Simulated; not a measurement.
# TaTiSe4: what a guessed cell relaxes into, part 2 of 2

The task: take a trial cell of TaTiSe4 to zero force and stress.

DFT PBE, scalar-relativistic, plane waves, PAW. The steps go on from the part before.

### 4 Relaxation on the finer mesh

The end of the coarse run is made exact in the group found at a tolerance of 0.06 Å and reduced to its primitive cell. The moments had died out, so spin is switched off.

input.yaml

```yaml
crystal:
  lattice:
    - [-3.0794770019, 3.0794770019, 2.9717397039]
    - [3.0794770019, -3.0794770019, 2.9717397039]
    - [3.0794770019, 3.0794770019, -2.9717397039]
  atoms:
    - { symbol: Ti, position: [0.0, 0.0, 0.0] }
    - { symbol: Ta, position: [0.5, 0.5, 0.0] }
    - { symbol: Se, position: [0.9129521714, 0.4129521714, 0.8259043428] }
    - { symbol: Se, position: [0.5870478286, 0.0870478286, 0.1740956572] }
    - { symbol: Se, position: [0.0870478286, 0.9129521714, 0.5] }
    - { symbol: Se, position: [0.4129521714, 0.5870478286, 0.5] }
basis:
  ecutwfc: 420
kpoints:
  mp_grid: { grid: [10, 10, 10] }
hamiltonian:
  xc: pbe
scf:
  occupations: { method: gaussian, width: 0.1 }
output:
  forces: true
  stress: true
  eigenvalues: true
relax:
  adjacent_minimum: "off"
  f_tol: 0.01
  max_steps: 80
  cell: { stress_tol: 0.05 }
```

Started as:

```
$ dft run input.yaml --threads 1 --pin off --max-ram 2560MiB --backend cpu --events-out ev --progress --plain --runs-dir out
```

The program printed:

```text
Warning: RAYON_NUM_THREADS=1 ignored (pool sized by the plan → 1); use --threads N
Engine: dft, aarch64-unknown-linux-gnu
Pseudopotentials: kind: paw
Pseudopotential: Ti, paw, valence charge 12, recommended cutoff 420 eV (normal), Ti.paw
Pseudopotential: Ta, paw, valence charge 13, recommended cutoff 420 eV (normal), Ta.paw
Pseudopotential: Se, paw, valence charge 16, recommended cutoff 420 eV (normal), Se.paw
Functional definition: PBE
  parameter kappa = 0.804
  parameter beta = 0.06672455060314922
  exchange = pbe_x(kappa = kappa, mu = beta*pi^2/3)
  correlation = pbe_c(beta = beta)
Crystal: 6 atoms, lattice volume = 112.726 Å³
Basis set: ecut = 420 eV, 2193 PW (Γ), exchange–correlation on 72×72×72 points (8 copies of the dense FFT grid, shifted against one another)
Bands: 54, of which v1, the nominal top of the filled ones, is band 45 counted from 1 (44 counted from 0)
Symmetry: 8 space group operations
Space group: I422 (ITA 97), of the structure as read, at distance tolerance 4.8e-5 Å
k-points: 102 of 1000 (time reversal used)
Non-local potential: Ti, projectors of the file, l = 0: 3, l = 1: 2, l = 2: 3, l = 3: 1
Non-local potential: Ta, projectors of the file, l = 0: 3, l = 1: 2, l = 2: 2, l = 3: 1
Non-local potential: Se, projectors of the file, l = 0: 2, l = 1: 2, l = 2: 3, l = 3: 1
PAW form: soft (Blöchl's): semilocal exchange-correlation on the pseudo side does not see the compensation charge
PAW one-centre angular grid: Ti, 590 points (default); XC on 64 Gauss nodes
PAW one-centre angular grid: Ta, 590 points (default); XC on 64 Gauss nodes
PAW one-centre angular grid: Se, 590 points (default); XC on 64 Gauss nodes
Initial density: superposition of atomic densities (neutral atoms: chi_scale 0, normalization atom), corrected by the library's trained network
Initial wavefunctions: pseudopotential atomic-orbital guess
Functional: x = pbe(κ = 0.804, μ = 0.2195149727645171), c = pbe(β = 0.06672455060314922)
SCF iter   1: F=—  HF=-34311.517495 eV  |F-HF|=—  |Δ(HF+E_count)|=         —  Δρ=6.81e-3  dr2=3.04e-2  ethr=1.77e-3  ⟨swp⟩=5.8  Hψ=20170  notcnv=0
preconditioner: auto → Kerker (q_TF=auto, 2.623 Å⁻¹)  [metal: Δε(μ)=0.008 eV  Ē_g=7.774 eV  σ=0.100 eV  W_gap=0.05  n_scr=42 (ndim 8)  ℏωp=20.1 eV  f_vac=0.000  D(μ)=2.02/eV (n_scr^D=12)]
SCF iter   2: F=—  HF=-34311.519347 eV  |F-HF|=—  |Δ(HF+E_count)|=   1.85e-3  Δρ=4.00e-3  dr2=1.09e-2  ethr=3.41e-5  ⟨swp⟩=1.0  Hψ=6431  notcnv=0
SCF iter   3: F=—  HF=-34311.520858 eV  |F-HF|=—  |Δ(HF+E_count)|=   1.51e-3  Δρ=4.94e-4  dr2=2.51e-4  ethr=1.22e-5  ⟨swp⟩=2.3  Hψ=9772  notcnv=0
SCF iter   4: F=—  HF=-34311.520699 eV  |F-HF|=—  |Δ(HF+E_count)|=   1.59e-4  Δρ=2.93e-4  dr2=9.90e-5  ethr=2.82e-7  ⟨swp⟩=2.0  Hψ=9700  notcnv=0
SCF iter   5: F=—  HF=-34311.520714 eV  |F-HF|=—  |Δ(HF+E_count)|=   1.54e-5  Δρ=7.46e-5  dr2=9.62e-6  ethr=1.11e-7  ⟨swp⟩=2.8  Hψ=9363  notcnv=0
SCF iter   6: F=—  HF=-34311.520711 eV  |F-HF|=—  |Δ(HF+E_count)|=   3.35e-6  Δρ=2.23e-5  dr2=7.66e-7  ethr=1.08e-8  ⟨swp⟩=2.0  Hψ=9705  notcnv=0
SCF iter   7: F=-34311.520711 eV  HF=-34311.520711 eV  |F-HF|=2.33e-9  |Δ(HF+E_count)|=   1.32e-8  Δρ=5.28e-6  dr2=4.14e-8  ethr=1.12e-10  ⟨swp⟩=7.2  Hψ=22060  notcnv=0
SCF 1 converged in 7 iterations: F = -34311.520711 eV  dr2 = 4.14e-8
relax step   1: F+E_penalty+E_count = -34311.52071112 eV  Δ(F+E_penalty+E_count) = +0.000e0 eV  max|allowed force component| = 8.886e-2 eV/Å  Δτ_max = 0.0000 Å  P = +0.214 GPa  Ω = 112.726 Å³  (7 SCF iters, dr2 threshold 1.00e-7 eV, accepted)
Crystal: 6 atoms, lattice volume = 113.558 Å³
Basis set: ecut = 420 eV, 2217 PW (Γ), exchange–correlation on 72×72×72 points (8 copies of the dense FFT grid, shifted against one another)
Initial density: handed on by an earlier stage of this run
Initial wavefunctions: those handed on with the density
iter 1 solved again at ethr=6.16e-5 eV; its pass at ethr=3.10e-3 eV (dr2=5.48e-2 eV) is discarded
SCF iter   1: F=—  HF=-34311.524660 eV  |F-HF|=—  |Δ(HF+E_count)|=         —  Δρ=4.95e-3  dr2=5.45e-2  ethr=6.16e-5  ⟨swp⟩=1.0  Hψ=19363  notcnv=0
preconditioner: auto → Kerker (q_TF=auto, 2.620 Å⁻¹)  [metal: Δε(μ)=0.010 eV  Ē_g=7.736 eV  σ=0.100 eV  W_gap=0.06  n_scr=42 (ndim 8)  ℏωp=20.0 eV  f_vac=0.000  D(μ)=2.23/eV (n_scr^D=12)]
SCF iter   2: F=—  HF=-34311.518757 eV  |F-HF|=—  |Δ(HF+E_count)|=   5.90e-3  Δρ=2.66e-3  dr2=1.82e-2  ethr=6.12e-5  ⟨swp⟩=1.0  Hψ=5508  notcnv=0
SCF iter   3: F=—  HF=-34311.516001 eV  |F-HF|=—  |Δ(HF+E_count)|=   2.76e-3  Δρ=3.92e-4  dr2=2.60e-4  ethr=2.04e-5  ⟨swp⟩=2.0  Hψ=6511  notcnv=0
SCF iter   4: F=—  HF=-34311.516018 eV  |F-HF|=—  |Δ(HF+E_count)|=   1.65e-5  Δρ=1.24e-4  dr2=3.83e-5  ethr=2.92e-7  ⟨swp⟩=2.0  Hψ=9846  notcnv=0
SCF iter   5: F=—  HF=-34311.515971 eV  |F-HF|=—  |Δ(HF+E_count)|=   4.70e-5  Δρ=8.05e-5  dr2=1.10e-5  ethr=4.30e-8  ⟨swp⟩=2.0  Hψ=9843  notcnv=0
SCF iter   6: F=—  HF=-34311.515973 eV  |F-HF|=—  |Δ(HF+E_count)|=   2.20e-6  Δρ=3.03e-5  dr2=1.51e-6  ethr=1.23e-8  ⟨swp⟩=2.0  Hψ=9841  notcnv=0
SCF iter   7: F=-34311.515973 eV  HF=-34311.515973 eV  |F-HF|=1.72e-8  |Δ(HF+E_count)|=   3.28e-7  Δρ=6.47e-6  dr2=6.01e-8  ethr=5.87e-10  ⟨swp⟩=5.1  Hψ=22637  notcnv=0
SCF 2 converged in 7 iterations: F = -34311.515973 eV  dr2 = 6.01e-8
relax step   2: F+E_penalty+E_count = -34311.51597257 eV  Δ(F+E_penalty+E_count) = +4.739e-3 eV  max|allowed force component| = 1.233e-1 eV/Å  Δτ_max = 0.0377 Å  P = -0.008 GPa  Ω = 113.558 Å³  energy of the carried Pulay correction = -1.104e-4 eV  (7 SCF iters, dr2 threshold 5.23e-7 eV, rejected (line search))
Crystal: 6 atoms, lattice volume = 113.297 Å³
Basis set: ecut = 420 eV, 2201 PW (Γ), exchange–correlation on 72×72×72 points (8 copies of the dense FFT grid, shifted against one another)
iter 1 solved again at ethr=1.43e-5 eV; its pass at ethr=3.10e-3 eV (dr2=1.27e-2 eV) is discarded
SCF iter   1: F=—  HF=-34311.527396 eV  |F-HF|=—  |Δ(HF+E_count)|=         —  Δρ=2.50e-3  dr2=1.25e-2  ethr=1.43e-5  ⟨swp⟩=2.0  Hψ=20047  notcnv=0
preconditioner: auto → Kerker (q_TF=auto, 2.621 Å⁻¹)  [metal: Δε(μ)=0.021 eV  Ē_g=7.702 eV  σ=0.100 eV  W_gap=0.12  n_scr=42 (ndim 8)  ℏωp=20.0 eV  f_vac=0.000  D(μ)=2.28/eV (n_scr^D=12)]
SCF iter   2: F=—  HF=-34311.525925 eV  |F-HF|=—  |Δ(HF+E_count)|=   1.47e-3  Δρ=1.32e-3  dr2=4.01e-3  ethr=1.41e-5  ⟨swp⟩=1.0  Hψ=5508  notcnv=0
SCF iter   3: F=—  HF=-34311.525280 eV  |F-HF|=—  |Δ(HF+E_count)|=   6.45e-4  Δρ=1.96e-4  dr2=7.24e-5  ethr=4.51e-6  ⟨swp⟩=2.0  Hψ=6636  notcnv=0
SCF iter   4: F=—  HF=-34311.525274 eV  |F-HF|=—  |Δ(HF+E_count)|=   5.22e-6  Δρ=6.87e-5  dr2=7.06e-6  ethr=8.14e-8  ⟨swp⟩=2.5  Hψ=9223  notcnv=0
SCF iter   5: F=—  HF=-34311.525273 eV  |F-HF|=—  |Δ(HF+E_count)|=   1.44e-6  Δρ=2.75e-5  dr2=1.47e-6  ethr=7.94e-9  ⟨swp⟩=2.0  Hψ=9838  notcnv=0
SCF iter   6: F=—  HF=-34311.525273 eV  |F-HF|=—  |Δ(HF+E_count)|=   1.98e-7  Δρ=1.14e-5  dr2=2.43e-7  ethr=1.65e-9  ⟨swp⟩=2.0  Hψ=9839  notcnv=0
SCF iter   7: F=—  HF=-34311.525273 eV  |F-HF|=—  |Δ(HF+E_count)|=   1.55e-9  Δρ=2.98e-6  dr2=1.29e-8  ethr=2.73e-10  ⟨swp⟩=3.0  Hψ=9526  notcnv=0
SCF iter   8: F=—  HF=-34311.525273 eV  |F-HF|=—  |Δ(HF+E_count)|=   4.02e-9  Δρ=9.20e-7  dr2=1.12e-9  ethr=1.45e-11  ⟨swp⟩=2.0  Hψ=7176  notcnv=0
SCF iter   9: F=—  HF=-34311.525273 eV  |F-HF|=—  |Δ(HF+E_count)|=  4.07e-10  Δρ=2.43e-7  dr2=8.46e-11  ethr=1.26e-12  ⟨swp⟩=2.0  Hψ=7188  notcnv=0
SCF iter  10: F=-34311.525273 eV  HF=-34311.525273 eV  |F-HF|=7.28e-12  |Δ(HF+E_count)|=  2.18e-11  Δρ=5.73e-8  dr2=4.60e-12  ethr=1.00e-12  ⟨swp⟩=4.0  Hψ=16249  notcnv=0
SCF 3 converged in 10 iterations: F = -34311.525273 eV  dr2 = 4.60e-12
relax step   3: F+E_penalty+E_count = -34311.52527315 eV  Δ(F+E_penalty+E_count) = -4.562e-3 eV  max|allowed force component| = 3.959e-3 eV/Å  Δτ_max = 0.0163 Å  P = -0.100 GPa  Ω = 113.297 Å³  energy of the carried Pulay correction = -7.578e-5 eV  (10 SCF iters, accepted)
[... 13 lines left out ...]
relax step   4: F+E_penalty+E_count = -34311.52527557 eV  Δ(F+E_penalty+E_count) = -2.422e-6 eV  max|allowed force component| = 4.497e-3 eV/Å  Δτ_max = 0.0001 Å  P = -0.092 GPa  Ω = 113.289 Å³  energy of the carried Pulay correction = -7.480e-5 eV  (6 SCF iters, dr2 threshold 4.12e-8 eV, accepted)
[... 10 lines left out ...]
relax step   5: F+E_penalty+E_count = -34311.52533220 eV  Δ(F+E_penalty+E_count) = -5.662e-5 eV  max|allowed force component| = 7.173e-4 eV/Å  Δτ_max = 0.0012 Å  P = +0.038 GPa  Ω = 113.133 Å³  energy of the carried Pulay correction = -5.404e-5 eV  (6 SCF iters, dr2 threshold 3.91e-8 eV, accepted)
[... 11 lines left out ...]
relax step   6: F+E_penalty+E_count = -34311.52534297 eV  Δ(F+E_penalty+E_count) = -1.077e-5 eV  max|allowed force component| = 9.777e-5 eV/Å  Δτ_max = 0.0001 Å  P = +0.000 GPa  Ω = 113.174 Å³  energy of the carried Pulay correction = -5.948e-5 eV  (6 SCF iters, dr2 threshold 2.30e-8 eV, accepted)
Initial wavefunctions: pseudopotential atomic-orbital guess (no wavefunctions were taken with the density)
iter 1 solved again at ethr=1.12e-8 eV; its pass at ethr=3.10e-3 eV (dr2=1.00e-5 eV) is discarded
SCF iter   1: F=—  HF=-34311.525252 eV  |F-HF|=—  |Δ(HF+E_count)|=         —  Δρ=1.51e-4  dr2=5.34e-7  ethr=1.12e-8  ⟨swp⟩=3.1  Hψ=36089  notcnv=0
preconditioner: auto → Kerker (q_TF=auto, 2.621 Å⁻¹)  [metal: Δε(μ)=0.020 eV  Ē_g=7.726 eV  σ=0.100 eV  W_gap=0.11  n_scr=42 (ndim 8)  ℏωp=20.1 eV  f_vac=0.000  D(μ)=2.18/eV (n_scr^D=12)]
SCF iter   2: F=—  HF=-34311.525367 eV  |F-HF|=—  |Δ(HF+E_count)|=   1.15e-4  Δρ=7.66e-5  dr2=1.38e-7  ethr=6.00e-10  ⟨swp⟩=1.0  Hψ=5508  notcnv=0
SCF iter   3: F=—  HF=-34311.525408 eV  |F-HF|=—  |Δ(HF+E_count)|=   4.09e-5  Δρ=5.96e-7  dr2=9.35e-11  ethr=1.55e-10  ⟨swp⟩=1.0  Hψ=5508  notcnv=0
iter 4 did not close the SCF: its close was put off for the readings that it lacked (scf_convergence_deferred on its scf_iter line)
SCF iter   4: F=-34311.525408 eV  HF=-34311.525408 eV  |F-HF|=7.28e-12  |Δ(HF+E_count)|=   1.74e-9  Δρ=1.71e-7  dr2=4.24e-11  ethr=1.00e-12  ⟨swp⟩=2.0  Hψ=9733  notcnv=0
iter 5 did not close the SCF: its close was put off for the readings that it lacked (scf_convergence_deferred on its scf_iter line)
SCF iter   5: F=-34311.525408 eV  HF=-34311.525408 eV  |F-HF|=1.46e-11  |Δ(HF+E_count)|=  7.28e-12  Δρ=7.15e-8  dr2=1.18e-11  ethr=1.00e-12  ⟨swp⟩=1.0  Hψ=5508  notcnv=0
iter 6 did not close the SCF: its close was put off for the readings that it lacked (scf_convergence_deferred on its scf_iter line)
SCF iter   6: F=-34311.525408 eV  HF=-34311.525408 eV  |F-HF|=0.00e0  |Δ(HF+E_count)|=  7.28e-12  Δρ=2.45e-8  dr2=1.42e-12  ethr=1.00e-12  ⟨swp⟩=1.0  Hψ=5508  notcnv=0
iter 7 did not close the SCF: its close was put off for the readings that it lacked (scf_convergence_deferred on its scf_iter line)
SCF iter   7: F=-34311.525408 eV  HF=-34311.525408 eV  |F-HF|=0.00e0  |Δ(HF+E_count)|=  7.28e-12  Δρ=6.68e-9  dr2=5.80e-14  ethr=1.00e-12  ⟨swp⟩=1.0  Hψ=5508  notcnv=0
SCF iter   8: F=-34311.525408 eV  HF=-34311.525408 eV  |F-HF|=1.46e-11  |Δ(HF+E_count)|=    0.00e0  Δρ=1.38e-9  dr2=4.39e-15  ethr=1.00e-12  ⟨swp⟩=1.1  Hψ=11498  notcnv=0
SCF 7 converged in 8 iterations: F = -34311.525408 eV  dr2 = 4.39e-15
relax step   7: F+E_penalty+E_count = -34311.52540823 eV  Δ(F+E_penalty+E_count) = -6.526e-5 eV  max|allowed force component| = 9.956e-5 eV/Å  Δτ_max = 0.0000 Å  P = +0.000 GPa  Ω = 113.174 Å³  stress off target by 2.46e-3 GPa  SCF on the basis re-selected at this cell (its energy is not comparable with the rows above)  (8 SCF iters)
basis re-selected at this cell: Δ(F+E_penalty+E_count) = -6.526e-5 eV, ΔP = -0.000 GPa vs the last step (what re-selecting the basis moved, of the pressure what is left beyond the Pulay correction that the steps carried, after the strain that the cell walked since its last selection, with what the two solves' SCF thresholds leave and, on support functions, any second-order correction that the steps lacked; it is no measure of the basis error at this ecutwfc). This SCF's stress stands 2.46e-3 GPa from its target on what of the cell is left free (relax.cell.stress_tol is 5.00e-2 GPa) and its largest allowed force component is 9.96e-5 eV/Å (relax.f_tol is 1.00e-2 eV/Å): within both
SCF converged after 8 iterations
Free energy (F): -34311.525408 eV
Harris-Foulkes:  -34311.525408 eV  (|F-HF|=1.46e-11)
Internal energy: -34311.514506 eV  (E = F + TS)
E sigma→0 (E₀):  -34311.519957 eV
Entropy (-TS):   -0.010903 eV (-1.817 meV/atom)
Fermi energy:    13.664167 eV
--- Per-component energies (eV) ---
  E_band       = -1575.020190
  E_kinetic    = 1114.647755
  E_local      = -9701.338581  (includes V_loc(G=0)·N_el)
  E_nonlocal   = -2358.784949
  E_hartree    = 4750.958775
  E_xc         = -734.858485
  E_vxc        = -721.860455  (∫ρ·V_xc dr)
  E_paw        = -17090.098985  (= ΣΔE_a)
  E_vpaw       = 590.400587  (= ΣTr[D̂ρ^β])
  E_aug_tail   = -0.002096  (compensation charges beyond the density's cutoff)
  E_ewald      = -10292.037939
  E_smearing   = -0.010903  (= −TS)
  E_closure    = 0.000000  (closes the sum)
  Σ components = -34311.525408   (vs F -34311.525408, Δ=0.00e0)
--- Forces (eV/Å), atoms counted from 1 ---
  atom   1  Ti    -0.00000000     0.00000000     0.00000000
  atom   2  Ta     0.00000000     0.00000000    -0.00000000
  atom   3  Se     0.00009956     0.00009956    -0.00000000
  atom   4  Se    -0.00009956    -0.00009956     0.00000000
  atom   5  Se     0.00009956    -0.00009956    -0.00000000
  atom   6  Se    -0.00009956     0.00009956    -0.00000000
  max |Σ_I F_I| component: 6.25e-17 eV/Å
--- Stress (GPa, compression-positive) ---
        0.001800       0.000000       0.000000
        0.000000       0.001800       0.000000
        0.000000       0.000000      -0.002460
  P = ⅓ Tr σ = 0.0004 GPa (0.004 kbar)
--- Band table (eV; the first three rows and the last of 102) ---
  k-point 0: bands = ["-55.3720", "-43.9712", "-34.5172", "-34.5165", "-34.5118", "-34.5118", "-34.5103", "-34.5103", "-34.5096", "-34.5062", "-34.4890", "-34.4876", "-34.4876", "-34.4874", "-34.4646", "-34.4628", "-34.4628", "-34.4628", "-34.4622", "-34.4596", "-34.4551", "-34.4551", "-21.9088", "-21.9088", "-21.7782", "-20.3042", "-20.3042", "-20.0880", "-1.9252", "0.6620", "0.9540", "0.9540", "7.8539", "8.4154", "8.4154", "9.0052", "9.4125", "9.4125", "9.5039", "9.5806", "10.9588", "11.9872", "13.3536", "13.7183", "13.9453", "13.9453", "14.0617", "14.8202", "14.8202", "15.5081", "15.5081", "15.8635", "15.8965", "17.2540"]
  k-point 1: bands = ["-55.3720", "-43.9712", "-34.5172", "-34.5166", "-34.5119", "-34.5118", "-34.5106", "-34.5101", "-34.5092", "-34.5062", "-34.4890", "-34.4877", "-34.4876", "-34.4874", "-34.4647", "-34.4632", "-34.4628", "-34.4623", "-34.4621", "-34.4597", "-34.4552", "-34.4551", "-21.9090", "-21.9088", "-21.7783", "-20.3043", "-20.3043", "-20.0880", "-1.8598", "0.5948", "0.9266", "0.9686", "7.8645", "8.2352", "8.4364", "8.9835", "9.0871", "9.2459", "9.8707", "10.0553", "10.8795", "11.8591", "13.2492", "13.6482", "13.9449", "14.0900", "14.2028", "14.8238", "14.8829", "15.2735", "15.4252", "15.8878", "15.9135", "17.4120"]
  k-point 2: bands = ["-55.3720", "-43.9712", "-34.5171", "-34.5168", "-34.5122", "-34.5121", "-34.5106", "-34.5097", "-34.5087", "-34.5065", "-34.4890", "-34.4878", "-34.4876", "-34.4873", "-34.4648", "-34.4634", "-34.4628", "-34.4619", "-34.4617", "-34.4598", "-34.4554", "-34.4551", "-21.9095", "-21.9089", "-21.7785", "-20.3046", "-20.3043", "-20.0880", "-1.6679", "0.4518", "0.7904", "1.0075", "7.6904", "8.4367", "8.4933", "8.7897", "8.8987", "8.9254", "10.2075", "10.7897", "10.8339", "11.4084", "13.0011", "13.3142", "13.9631", "14.4206", "14.6610", "14.7008", "15.0161", "15.2044", "15.2355", "15.9354", "16.0087", "17.6735"]
  k-point 101: bands = ["-55.3720", "-43.9711", "-34.5172", "-34.5164", "-34.5121", "-34.5121", "-34.5101", "-34.5101", "-34.5097", "-34.5063", "-34.4888", "-34.4888", "-34.4877", "-34.4874", "-34.4653", "-34.4650", "-34.4613", "-34.4613", "-34.4609", "-34.4589", "-34.4561", "-34.4561", "-21.9108", "-21.9108", "-21.7802", "-20.3051", "-20.3051", "-20.0882", "-0.1677", "0.2813", "0.2813", "0.5169", "6.0043", "6.6716", "8.1649", "8.1649", "8.3996", "9.4782", "11.5994", "11.7040", "12.2048", "12.2048", "12.6815", "13.7528", "13.7528", "13.8238", "14.2369", "15.5445", "15.5445", "15.8111", "16.5960", "16.5960", "16.8754", "16.9969"]
--- Relaxed structure (6 steps of the walk, 5 accepted, 1 SCFs on fresh bases) ---
  F+E_penalty+E_count = -34311.52540823 eV   max|allowed force component| = 9.956e-5 eV/Å   (the final SCF, on the basis selected at the relaxed cell)
  cell:  # Å, volume = 113.1735 Å³
    - [-3.087224737408649, 3.087224737408649, 2.968577772750821]
    - [3.087224737408649, -3.087224737408649, 2.968577772750821]
    - [3.087224737408649, 3.087224737408649, -2.968577772750821]
  atoms:
    - { symbol: Ti, position: [1.7889753636033224e-35, 4.400918450667648e-20, 4.4009184506676464e-20] }
    - { symbol: Ta, position: [0.5, 0.5, 4.40091845066787e-20] }
    - { symbol: Se, position: [0.9147000983627173, 0.4147000983627172, 0.8294001967254345] }
    - { symbol: Se, position: [0.5852999016372828, 0.08529990163728282, 0.17059980327456561] }
    - { symbol: Se, position: [0.08529990163728285, 0.9147000983627172, 0.5000000000000002] }
    - { symbol: Se, position: [0.41470009836271715, 0.5852999016372828, 0.5] }
```

Wall time 14 min (1 thread of Arm Neoverse N1, shared host); peak memory 0.7 GiB.

The steps of the relaxation:

| step | E - E(step 1) (eV/cell) | largest force component (eV/Å) | pressure (GPa) | volume (Å³) |
| --- | --- | --- | --- | --- |
| 1 | 0.0000 | 0.0889 | 0.21 | 112.73 |
| 2 | 0.0047 | 0.1233 | -0.01 | 113.56 |
| 3 | -0.0046 | 0.0040 | -0.10 | 113.30 |
| 4 | -0.0046 | 0.0045 | -0.09 | 113.29 |
| 5 | -0.0046 | 0.0007 | 0.04 | 113.13 |
| 6 | -0.0046 | 0.0001 | 0.00 | 113.17 |
| 7 | -0.0047 | 0.0001 | 0.00 | 113.17 |

Step 1 is the start. Step 7 repeats the geometry before it on a plane-wave basis chosen anew for that cell, so its energy need not be comparable with the rows above. Step 2 was tried and not accepted.

Lengths and angles in the start's conventional setting:

|  | before | after | change |
| --- | --- | --- | --- |
| a (Å) | 6.159 | 6.174 | +0.3 % |
| b (Å) | 6.159 | 6.174 | +0.3 % |
| c (Å) | 5.943 | 5.937 | -0.1 % |
| volume (Å³/atom) | 18.79 | 18.86 | +0.4 % |
| shortest distance (Å) | 2.743 | 2.743 | 0.0 % |
| space group (0.01 Å) | I422 | I422 | same |

Forces and stress were held to the start's 8 operations: a distortion of lower symmetry was not tested.

### 5 Summary of results

What follows sums up all 2 parts. Changes of volume or cell count from the first structure of part 1.

| quantity | value |
| --- | --- |
| symmetry at the end (tolerance 0.05 Å) | space group I422 (No. 97) |
| conventional cell | a = 6.174 Å, b = 6.174 Å, c = 5.937 Å, α = 90.00°, β = 90.00°, γ = 90.00° |
| volume | 18.86 Å³/atom |
| energy over the elements | -0.55 eV/atom |
| gap on the mesh | none (metal) |

In words: The space group I422 (No. 97) is kept, and the volume per atom shrinks by 8.6 % from the first guess. A negative formation energy is needed for stability but isn't enough; other structures and compounds were not set against it here. No finished test with a distortion of lower symmetry is shown, so the end may be a saddle point. Spin-orbit coupling is left out for Ta. A spin-polarised run here lost its starting moments, which speaks against magnetism, though one start doesn't rule it out. Other magnetic orders were not searched.
